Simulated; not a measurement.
The system is MoPd.

```
Pd Mo
1.0
     1.38767    0.80117    4.64477
    -1.38767    0.80117    4.64477
     0.00000   -1.60234    4.64477
Pd Mo
1 1
Direct
  0.50000 0.50000 0.50000
  0.00000 0.00000 0.00000
```

The cell comes from a database or a generator and needn't be the stable form of this composition.

- Program: an electronic-structure code
- Task: single point
- Functional: PBEsol
- Potentials or basis: all-electron LAPW, scalar-relativistic
- Cutoff: 262 eV (chosen from the basis error)
- Basis error allowed: 0.001 eV/atom
- k mesh: 11 × 11 × 11
- Occupations: fermi-dirac, width 0.05 eV
- Spin: no spin polarisation

On this cell: pressure -9.9 GPa; largest force under 0.003 eV/Å; band gap on the k mesh none (metal or under the smearing width).

The same run follows on a disturbed copy (atoms moved at random, drawn with an rms of 0.05 Å):

```xyz
2
Lattice="1.3877 0.8012 4.6448 -1.3877 0.8012 4.6448 0.0000 -1.6023 4.6448" Properties=species:S:1:pos:R:3 pbc="T T T"
Pd   -0.0636   -0.0094    6.9432
Mo   -0.0742    0.0296    0.0153
```

Question: What changes?

Answer: The energy (extrapolated to zero smearing) moves by +2.8 meV/atom; pressure -9.7 GPa; largest force 0.230 eV/Å; band gap on the k mesh none (metal or under the smearing width).

Forces in eV/Å, atoms in the order of the input:
```
Pd  -0.014  0.054  0.223
Mo   0.014 -0.054 -0.223
```

Stress tensor (GPa, compression positive):
```
-9.77  0.02 -0.02
 0.02 -9.58  0.16
-0.02  0.16 -9.88
```

Of two timed runs behind this (PBEsol single point; inputs of 2 atoms), the shorter took 52 s of wall time and the longer 6.5 min, on one thread of Arm Neoverse V2. Launch command: `dft run input.yaml --threads 1 --pin off --max-ram 3072MiB --backend cpu --events-out ev --progress --plain --runs-dir out`. The hosts were shared with other jobs. The program was a development build.
